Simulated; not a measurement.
# ZrBr3: one candidate of a structure search, part 2 of 3

Where does this trial cell of ZrBr3 go when cell and atoms are let free?

DFT PBE, scalar-relativistic, plane waves, PAW. The steps go on from the part before.

### 4 Coarse relaxation, continued

The end of the coarse run is made exact in the group found at a tolerance of 0.06 Å and reduced to its primitive cell.

The input, input.yaml:

```yaml
crystal:
  lattice:
    - [3.322488354, 0.0, 0.0]
    - [0.0, 3.322488354, 0.0]
    - [0.0, 0.0, 9.490881408]
  atoms:
    - { symbol: Zr, position: [0.0, 0.0, 0.0] }
    - { symbol: Br, position: [0.5, 0.5, 0.8275366072] }
    - { symbol: Br, position: [0.0, 0.0, 0.5] }
    - { symbol: Br, position: [0.5, 0.5, 0.1724633928] }
basis:
  ecutwfc: 420
kpoints:
  mp_grid: { grid: [6, 6, 2] }
hamiltonian:
  xc: pbe
scf:
  occupations: { method: gaussian, width: 0.1 }
  lower_state_search: "off"
output:
  forces: true
  stress: true
  eigenvalues: true
relax:
  adjacent_minimum: "off"
  f_tol: 0.04
  max_steps: 70
  cell: { stress_tol: 0.4 }
```

The run is started by

```sh
$ dft run input.yaml --threads 1 --pin off --max-ram 2560MiB --backend cpu --events-out ev --progress --plain --runs-dir out
```

What it wrote (excerpt; [...] marks lines left out):

```text
Warning: RAYON_NUM_THREADS=1 ignored (pool sized by the plan → 1); use --threads N
[...]
Pseudopotentials: kind: paw
Pseudopotential: Zr, paw, valence charge 12, recommended cutoff 420 eV (normal), Zr.paw
Pseudopotential: Br, paw, valence charge 7, recommended cutoff 420 eV (normal), Br.paw
Functional definition: PBE
[...]
Crystal: 4 atoms, lattice volume = 104.769 Å³
[...]
  cell:  # Å, volume = 104.1767 Å³
    - [3.310287350556233, 0.0, 0.0]
    - [0.0, 3.310287350556233, 0.0]
    - [0.0, 0.0, 9.506904859447351]
  atoms:
    - { symbol: Zr, position: [-4.528632183890353e-37, -5.943829741356087e-37, 0.0] }
    - { symbol: Br, position: [0.5, 0.5, 0.8251381386885275] }
    - { symbol: Br, position: [-4.528632183890353e-37, 7.64206681031497e-37, 0.49999999999999994] }
    - { symbol: Br, position: [0.5, 0.5, 0.17486186131147247] }
```

Wall time 28 s (1 thread of Intel Xeon at 2.50GHz (Skylake/Cascade Lake), shared host); peak memory 0.4 GiB.

Relaxation path:

```
step  energy from step 1 (eV/cell)  largest force component (eV/Å)  pressure (GPa)  volume (Å³)
   1                        0.0000                          0.2096           -0.06       104.77
   2                        0.0103                          0.3355           -0.45       103.75
   3                       -0.0062                          0.0025           -0.17       104.18
   4                       -0.0062                          0.0025           -0.17       104.18
```

Step 1 is the start. Step 4 repeats the geometry before it on a plane-wave basis chosen anew for that cell, so its energy need not be comparable with the rows above. Step 2 was tried and not accepted.

|  | before | after | change |
| --- | --- | --- | --- |
| a (Å) | 3.322 | 3.310 | -0.4 % |
| b (Å) | 3.322 | 3.310 | -0.4 % |
| c (Å) | 9.491 | 9.507 | +0.2 % |
| volume (Å³/atom) | 26.19 | 26.04 | -0.6 % |
| shortest distance (Å) | 2.863 | 2.871 | +0.3 % |
| space group (0.01 Å) | P4/mmm | P4/mmm | same |

The run keeps the 16 symmetry operations of the start, so it could not have lowered the symmetry.

### 5 Spin check on a coarse mesh

The input, input.yaml:

```yaml
crystal:
  lattice:
    - [3.3102873506, 0.0, 0.0]
    - [0.0, 3.3102873506, 0.0]
    - [0.0, 0.0, 9.5069048594]
  atoms:
    - { symbol: Zr, position: [0.0, 0.0, 0.0], spin: 1.0 }
    - { symbol: Br, position: [0.5, 0.5, 0.8251381387] }
    - { symbol: Br, position: [0.0, 0.0, 0.5] }
    - { symbol: Br, position: [0.5, 0.5, 0.1748618613] }
basis:
  ecutwfc: 420
kpoints:
  mp_grid: { grid: [6, 6, 2] }
hamiltonian:
  xc: pbe
scf:
  occupations: { method: gaussian, width: 0.1 }
  lower_state_search: "off"
output:
  forces: true
  stress: true
  eigenvalues: true
  populations: true
magnetization:
  spin_polarized: true
```

The run is started by

```sh
$ dft run input.yaml --threads 1 --pin off --max-ram 2560MiB --backend cpu --events-out ev --progress --plain --runs-dir out
```

What it wrote (excerpt; [...] marks lines left out):

```text
[...]
SCF converged after 17 iterations
Magnetization: 0.0605 μB (16.5303 up, 16.4697 down)
Absolute magnetization: 0.0700 μB (∫|ρ↑−ρ↓|, with the PAW one-centre terms)
Spin contamination: 0.0019 ħ² per cell (⟨S²⟩ above its minimum at these occupations)
[...]
  k-point 0 ↑: bands = ["-42.7575", "-20.9752", "-20.5493", "-20.5493", "-10.1722", "-9.5470", "-6.8666", "0.4552", "2.9075", "3.6449", "3.6449", "4.1273", "4.1273", "4.9771", "5.6788", "7.2107", "7.4491", "7.4491", "9.4949", "10.0360", "10.2373"]
[...]
--- Löwdin populations: 4 sites ---
  site symbol       q [e]    m [muB]
     0     Zr     11.6148     0.0619
     1     Br      6.9685    -0.0014
     2     Br      7.2704    -0.0004
     3     Br      6.9685    -0.0014
  spilling = 0.005387 (of n_electrons = 33.000000)
```

Wall time 24 s (1 thread of Intel Xeon at 2.50GHz (Skylake/Cascade Lake), shared host); peak memory 0.42 GiB.

Site by site:

| atom | Löwdin electrons |
| --- | --- |
| Zr1 | 11.61 |
| Br2 | 6.97 |
| Br3 | 7.27 |
| Br4 | 6.97 |

The Löwdin counts miss 0.18 of the 33 electrons, which the atomic orbitals do not span, so they are no charges.

The same cell is solved with trial moments on Zr. The largest site moment that stays is 0.04 μB and the cell's total 0.06 μB. The workflow keeps spin only above 0.25 μB on a site, so the next run goes without spin.

[end of part 2 of 3]
